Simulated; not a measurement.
**LaN3F: one candidate of a structure search**

Where does this trial cell of LaN3F go when cell and atoms are let free?

Method: DFT PBE, scalar-relativistic, plane waves, PAW.

### Step 1. The starting structure

Symmetry: P4mm, No. 99, tetragonal system. The conventional cell has a = 3.791 Å, b = 3.791 Å, c = 4.532 Å, α = 90.00°, β = 90.00°, γ = 90.00°. La (site symmetry 4mm) has 4 N at 2.40 Å as nearest neighbours. N (site symmetry 2mm) has 2 F at 1.97 Å and 2 La at 2.40 Å as nearest neighbours. N (site symmetry 4mm) has 1 F at 1.73 Å as nearest neighbours. F (site symmetry 4mm) is surrounded by 5 N at 1.73 to 1.97 Å.

As a file:

```
La N F
1.0
     3.79109    0.00000    0.00000
     0.00000    3.79109    0.00000
     0.00000    0.00000    4.53158
La N F
1 3 1
Direct
  0.50000 0.50000 0.36288
  0.00000 0.50000 0.68937
  0.00000 0.00000 0.18866
  0.50000 0.00000 0.68937
  0.00000 0.00000 0.80600
```

Recipe of the guess: species swapped into a database cell of LaMoN3 (P4mm, No. 99), with F on the Mo sites. Lengths come from tabulated atomic sizes and are only a guess.

### Step 2. Probe: one point on a coarse mesh

Input file input.yaml:

```yaml
crystal:
  lattice:
    - [3.7910872, 0.0, 0.0]
    - [0.0, 3.7910872, 0.0]
    - [0.0, 0.0, 4.53157696]
  atoms:
    - { symbol: La, position: [0.5, 0.5, 0.36288199] }
    - { symbol: "N", position: [0.0, 0.5, 0.68936598] }
    - { symbol: "N", position: [0.0, 0.0, 0.188664] }
    - { symbol: "N", position: [0.5, 0.0, 0.68936598] }
    - { symbol: F, position: [0.0, 0.0, 0.80600101] }
basis:
  ecutwfc: 420
kpoints:
  mp_grid: { grid: [4, 4, 4] }
hamiltonian:
  xc: pbe
scf:
  occupations: { method: gaussian, width: 0.1 }
  lower_state_search: "off"
output:
  forces: true
  stress: true
  eigenvalues: true
```

Run with:

```bash
$ dft run input.yaml --threads 1 --pin off --max-ram 2560MiB --backend cpu --events-out ev --progress --plain --runs-dir out
```

The program printed, cut to the lines that bear on the results:

```text
[...]
SCF converged after 7 iterations
Free energy (F): -8200.542550 eV
[...]
E sigma→0 (E₀):  -8200.529808 eV
Entropy (-TS):   -0.025484 eV (-5.097 meV/atom)
Fermi energy:    8.143245 eV
[...]
--- Forces (eV/Å), atoms counted from 1 ---
  atom   1  La     0.00000000     0.00000000    -2.92178173
  atom   2  N      0.00000000     0.00000000     0.65240658
  atom   3  N      0.00000000     0.00000000     0.36252798
  atom   4  N      0.00000000     0.00000000     0.65240658
  atom   5  F      0.00000000     0.00000000     1.25395801
[...]
--- Stress (GPa, compression-positive) ---
       10.352331       0.000000      -0.000000
        0.000000      10.352331       0.000000
       -0.000000       0.000000       0.896585
  P = ⅓ Tr σ = 7.2004 GPa (72.004 kbar)
--- Band table (eV; the first three rows and the last of 18) ---
  k-point 0: bands = ["-22.0328", "-16.7686", "-7.0789", "-5.6686", "-5.6686", "-4.2557", "-3.6109", "-2.9526", "0.9404", "0.9404", "1.5523", "6.7518", "6.7518", "6.8536", "7.0180", "8.2103", "8.2103", "10.0702", "10.0702", "10.3324", "11.9668", "12.9679"]
[...]
```

It took 3 s on 1 thread of Intel Xeon at 2.70GHz, shared host; peak memory 0.36 GiB.

Read-out: pressure 7.2 GPa, largest force 2.92 eV/Å, gap on this mesh none (metal). A guess like this is first relaxed loosely on the coarse mesh.

[end of part 1 of 3]
